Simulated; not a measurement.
**HfAu2: energies, forces and stress near the listed structure**

Aim: see how energy, forces, stress and gap of HfAu2 answer to moves of single atoms, further strains and shifts. Nothing is relaxed unless a step says so.

Method: DFT PBE, scalar-relativistic, plane waves, PAW.

## 1. Starting point

Symmetry: I4/mmm, No. 139, tetragonal system. The conventional cell has a = 3.546 Å, b = 3.546 Å, c = 8.713 Å, α = 90.00°, β = 90.00°, γ = 90.00°. Hf (site symmetry 4/mmm) has 10 Au at 2.90 Å as nearest neighbours. Au (site symmetry 4mm) has 5 Au at 2.89 to 2.92 Å and 5 Hf at 2.90 Å as nearest neighbours.

Structure file:

```cif
data_structure
_symmetry_space_group_name_H-M 'P 1'
_symmetry_Int_Tables_number 1
_cell_length_a 5.0263
_cell_length_b 5.0263
_cell_length_c 5.0263
_cell_angle_alpha 138.693
_cell_angle_beta 138.693
_cell_angle_gamma 59.844
_cell_volume 54.77
loop_
_atom_site_label
_atom_site_type_symbol
_atom_site_fract_x
_atom_site_fract_y
_atom_site_fract_z
_atom_site_occupancy
Hf1 Hf 0.00000 0.00000 0.00000 1
Au1 Au 0.66735 0.66735 0.00000 1
Au2 Au 0.33265 0.33265 0.00000 1
```

The structure comes from the Materials Project (structure only).

## 2. A single atom displaced

Against the listed cell: atom 2 (Au) moved by 0.23 Å.

File input.yaml:

```yaml
crystal:
  lattice:
    - [-1.7728551521, 1.7728551521, 4.3562978591]
    - [1.7728551521, -1.7728551521, 4.3562978591]
    - [1.7728551521, 1.7728551521, -4.3562978591]
  atoms:
    - { symbol: Hf, position: [0.0, 0.0, 0.0] }
    - { symbol: Au, position: [0.6931748004, 0.6931748004, 0.0] }
    - { symbol: Au, position: [0.33264988, 0.33264988, 0.0] }
basis:
  ecutwfc: 420
kpoints:
  mp_grid: { grid: [14, 14, 14] }
hamiltonian:
  xc: pbe
scf:
  occupations: { method: gaussian, width: 0.1 }
output:
  forces: true
  stress: true
  eigenvalues: true
```

What it wrote, shortened:

```text
Warning: RAYON_NUM_THREADS=1 ignored (pool sized by the plan → 1); use --threads N
[...]
Pseudopotentials: kind: paw
Pseudopotential: Hf, paw, valence charge 26, recommended cutoff 420 eV (normal), Hf.paw
Pseudopotential: Au, paw, valence charge 19, recommended cutoff 420 eV (normal), Au.paw
Functional definition: PBE
[...]
Crystal: 3 atoms, lattice volume = 54.768 Å³
Basis set: ecut = 420 eV, 1079 PW (Γ), FFT grids on a1+a3, a2+a3, a3, exchange–correlation on 48×48×72 points (8 copies of the dense FFT grid, shifted against one another)
Bands: 39, of which v1, the nominal top of the filled ones, is band 32 counted from 1 (31 counted from 0)
Symmetry: 8 space group operations
Space group: I4mm (ITA 107), of the structure as read, at distance tolerance 3.8e-5 Å
k-points: 244 of 2744 (time reversal used)
[...]
SCF iter   1: F=—  HF=-42021.466619 eV  |F-HF|=—  |Δ(HF+E_count)|=         —  Δρ=6.39e-3  dr2=2.38e-2  ethr=1.77e-3  ⟨swp⟩=5.5  Hψ=30662  notcnv=0
[...]
SCF iter   8: F=-42021.463826 eV  HF=-42021.463826 eV  |F-HF|=6.10e-9  |Δ(HF+E_count)|=   6.42e-8  Δρ=3.77e-6  dr2=9.88e-9  ethr=1.56e-10  ⟨swp⟩=8.4  Hψ=38435  notcnv=0
[...]
SCF converged after 8 iterations
Free energy (F): -42021.463826 eV
[...]
E sigma→0 (E₀):  -42021.460546 eV
Entropy (-TS):   -0.006560 eV (-2.187 meV/atom)
Fermi energy:    21.903140 eV
[...]
--- Forces (eV/Å), atoms counted from 1 ---
  atom   1  Hf     0.00000000     0.00000000     1.36336801
  atom   2  Au    -0.00000000     0.00000000    -2.24320586
  atom   3  Au     0.00000000     0.00000000     0.87981844
[...]
--- Stress (GPa, compression-positive) ---
        5.549701       0.000000      -0.000000
        0.000000       5.549701       0.000000
       -0.000000      -0.000000       8.662045
  P = ⅓ Tr σ = 6.5871 GPa (65.871 kbar)
--- Band table (eV; the first three rows and the last of 244) ---
[...]
```

Run time: 28 s. Hardware: 1 thread of an x86-64 CPU, shared host; peak memory 0.66 GiB.

## 3. A distortion of lower symmetry

The change: strain xx, yy, zz, yz, xz, xy = +8.8, -0.2, -0.2, +0.0, +0.0, +0.8 %; atoms moved by 0.03 Å root mean square, at most 0.04 Å.

File input.yaml:

```yaml
crystal:
  lattice:
    - [-1.9136730368, 1.7539742447, 4.3475417004]
    - [1.9136730368, -1.7539742447, 4.3475417004]
    - [1.9437406602, 1.7840418681, -4.3475417004]
  atoms:
    - { symbol: Hf, position: [0.0047082681, 0.0047082681, 0.0] }
    - { symbol: Au, position: [0.6660723386, 0.6660723386, 0.0] }
    - { symbol: Au, position: [0.3292193933, 0.3292193933, 0.0] }
basis:
  ecutwfc: 420
kpoints:
  mp_grid: { grid: [14, 14, 14] }
hamiltonian:
  xc: pbe
scf:
  occupations: { method: gaussian, width: 0.1 }
output:
  forces: true
  stress: true
  eigenvalues: true
  populations: true
```

What it wrote, shortened:

```text
Warning: RAYON_NUM_THREADS=1 ignored (pool sized by the plan → 1); use --threads N
[...]
[... 4 set-up lines as earlier in the session ...]
[...]
Crystal: 3 atoms, lattice volume = 59.330 Å³
Basis set: ecut = 420 eV, 1165 PW (Γ), exchange–correlation on 72×72×72 points (8 copies of the dense FFT grid, shifted against one another)
Bands: 39, of which v1, the nominal top of the filled ones, is band 32 counted from 1 (31 counted from 0)
Symmetry: 2 space group operations
Space group: C2 (ITA 5), of the structure as read, at distance tolerance 3.9e-5 Å
k-points: 744 of 2744 (time reversal used)
[...]
SCF iter   1: F=—  HF=-42021.616429 eV  |F-HF|=—  |Δ(HF+E_count)|=         —  Δρ=4.13e-3  dr2=8.41e-3  ethr=1.77e-3  ⟨swp⟩=5.6  Hψ=93289  notcnv=0
[...]
SCF iter   8: F=-42021.617050 eV  HF=-42021.617050 eV  |F-HF|=6.09e-9  |Δ(HF+E_count)|=   3.53e-9  Δρ=3.91e-6  dr2=1.23e-8  ethr=1.56e-10  ⟨swp⟩=7.4  Hψ=112304  notcnv=0
[...]
SCF converged after 8 iterations
Free energy (F): -42021.617050 eV
[...]
E sigma→0 (E₀):  -42021.613150 eV
Entropy (-TS):   -0.007800 eV (-2.600 meV/atom)
Fermi energy:    19.897704 eV
[...]
--- Forces (eV/Å), atoms counted from 1 ---
  atom   1  Hf     0.00000000    -0.00000000    -0.46616522
  atom   2  Au     0.00000000     0.00000000    -0.00532850
  atom   3  Au    -0.00000000     0.00000000     0.47151443
[...]
--- Stress (GPa, compression-positive) ---
       -8.149704      -1.110349      -0.000000
       -1.110350      -7.389613      -0.000000
       -0.000000      -0.000000      -3.575780
  P = ⅓ Tr σ = -6.3717 GPa (-63.717 kbar)
--- Band table (eV; the first three rows and the last of 744) ---
[...]
--- Löwdin populations: 3 sites ---
  site symbol       q [e]
     0     Hf     26.0738
     1     Au     18.6723
     2     Au     18.6803
  spilling = 0.008962 (of n_electrons = 64.000000)
```

Run time: 1.8 min. Hardware: 1 thread of an x86-64 CPU, shared host; peak memory 1.2 GiB.

Per atom:

```
atom  Löwdin electrons
 Hf1             26.07
 Au2             18.67
 Au3             18.68
```

The Löwdin counts miss 0.57 of the 64 electrons, which the atomic orbitals do not span, so they are no charges.

## 4. A distortion of lower symmetry

Against the listed cell: strain xx, yy, zz, yz, xz, xy = -1.2, -1.2, +7.8, -2.3, +2.3, -1.5 %; atoms moved by 0.15 Å root mean square, at most 0.19 Å.

File input.yaml:

```yaml
crystal:
  lattice:
    - [-1.6784307083, 1.6784307083, 4.6133949731]
    - [1.8777748984, -1.8777748984, 4.7756466766]
    - [1.6241104265, 1.8234546165, -4.6945208249]
  atoms:
    - { symbol: Hf, position: [-0.0377125922, -0.0377125922, -0.0754251844] }
    - { symbol: Au, position: [0.691182761, 0.6996992209, 0.0377125922] }
    - { symbol: Au, position: [0.3465298312, 0.3380133713, 0.0377125922] }
basis:
  ecutwfc: 420
kpoints:
  mp_grid: { grid: [16, 16, 16] }
hamiltonian:
  xc: pbe
scf:
  occupations: { method: gaussian, width: 0.1 }
output:
  forces: true
  stress: true
  eigenvalues: true
```

What it wrote:

```text
Warning: RAYON_NUM_THREADS=1 ignored (pool sized by the plan → 1); use --threads N
basis.fft_grid_basis auto: the FFT boxes are laid along the combinations [[1, 0, 1], [0, 1, 1], [-1, 0, 0]] of the cell's own vectors, 3.503, 3.503 and 5.188 Å long. The dense box has 24×24×36 points. Along the cell's own vectors, as sized, it would have 36×40×36, 2.50 times as many. basis.fft_grid_basis: typed keeps the cell's own vectors: state it where this run's energies or levels are differenced outside the engine with another run's, or held beside a run that keeps those vectors.
Engine: dft, x86_64-unknown-linux-gnu
[... 4 set-up lines as earlier in the session ...]
  parameter kappa = 0.804
  parameter beta = 0.06672455060314922
  exchange = pbe_x(kappa = kappa, mu = beta*pi^2/3)
  correlation = pbe_c(beta = beta)
Crystal: 3 atoms, lattice volume = 57.500 Å³
Basis set: ecut = 420 eV, 1115 PW (Γ), FFT grids on a1+a3, a2+a3, −a1, exchange–correlation on 48×48×72 points (8 copies of the dense FFT grid, shifted against one another)
Bands: 39, of which v1, the nominal top of the filled ones, is band 32 counted from 1 (31 counted from 0)
[... 2 set-up lines as earlier in the session ...]
k-points: 1098 of 4096 (time reversal used)
Non-local potential: Hf, projectors of the file, l = 0: 3, l = 1: 2, l = 2: 2, l = 3: 3
Non-local potential: Au, projectors of the file, l = 0: 3, l = 1: 2, l = 2: 2, l = 3: 1
PAW form: soft (Blöchl's): semilocal exchange-correlation on the pseudo side does not see the compensation charge
PAW one-centre angular grid: Hf, 590 points (default); XC on 64 Gauss nodes
PAW one-centre angular grid: Au, 590 points (default); XC on 64 Gauss nodes
Initial density: superposition of atomic densities (neutral atoms: chi_scale 0, normalization atom), corrected by the library's trained network
Initial wavefunctions: pseudopotential atomic-orbital guess
Functional: x = pbe(κ = 0.804, μ = 0.2195149727645171), c = pbe(β = 0.06672455060314922)
SCF iter   1: F=—  HF=-42021.337808 eV  |F-HF|=—  |Δ(HF+E_count)|=         —  Δρ=4.83e-3  dr2=8.65e-3  ethr=1.77e-3  ⟨swp⟩=6.2  Hψ=165659  notcnv=0
preconditioner: auto → Kerker (q_TF=auto, 2.777 Å⁻¹)  [metal: Δε(μ)=0.001 eV  Ē_g=14.316 eV  σ=0.100 eV  W_gap=0.01  n_scr=26 (ndim 8)  ℏωp=33.2 eV  f_vac=0.000  D(μ)=1.13/eV (n_scr^D=2)]
the mixing steps aren't corrected for partly filled atomic shells, since the memory limit or a GPU had no room for it. The iterations and, of several solutions, the one reached can differ
SCF iter   2: F=—  HF=-42021.337714 eV  |F-HF|=—  |Δ(HF+E_count)|=   9.41e-5  Δρ=2.90e-3  dr2=3.57e-3  ethr=1.35e-5  ⟨swp⟩=3.0  Hψ=84198  notcnv=0
```

Run time: 58 s. Hardware: 1 thread of an x86-64 CPU, shared host.

It was stopped at the time limit.

## 5. Results

| step | case | energy (meV/atom) | pressure (GPa) | largest force (eV/Å) | gap on the mesh (eV) |
| --- | --- | --- | --- | --- | --- |
| 2 | a single atom displaced | +0.0 | 6.6 | 2.24 | 0.00 |
| 3 | a distortion of lower symmetry | -50.9 | -6.4 | 0.47 | 0.00 |
| 4 | a distortion of lower symmetry | timeout |  |  |  |

Energies are counted from step 2, with the smearing taken to zero. A gap of 0.00 means none on the mesh at this level.

Among the distorted cells of the listed formula and level the largest force, 2.24 eV/Å, acts on Au2 in step 2. The distorted cells of the listed formula and level show no gap on the mesh. Spin-orbit coupling is left out for Au, Hf.
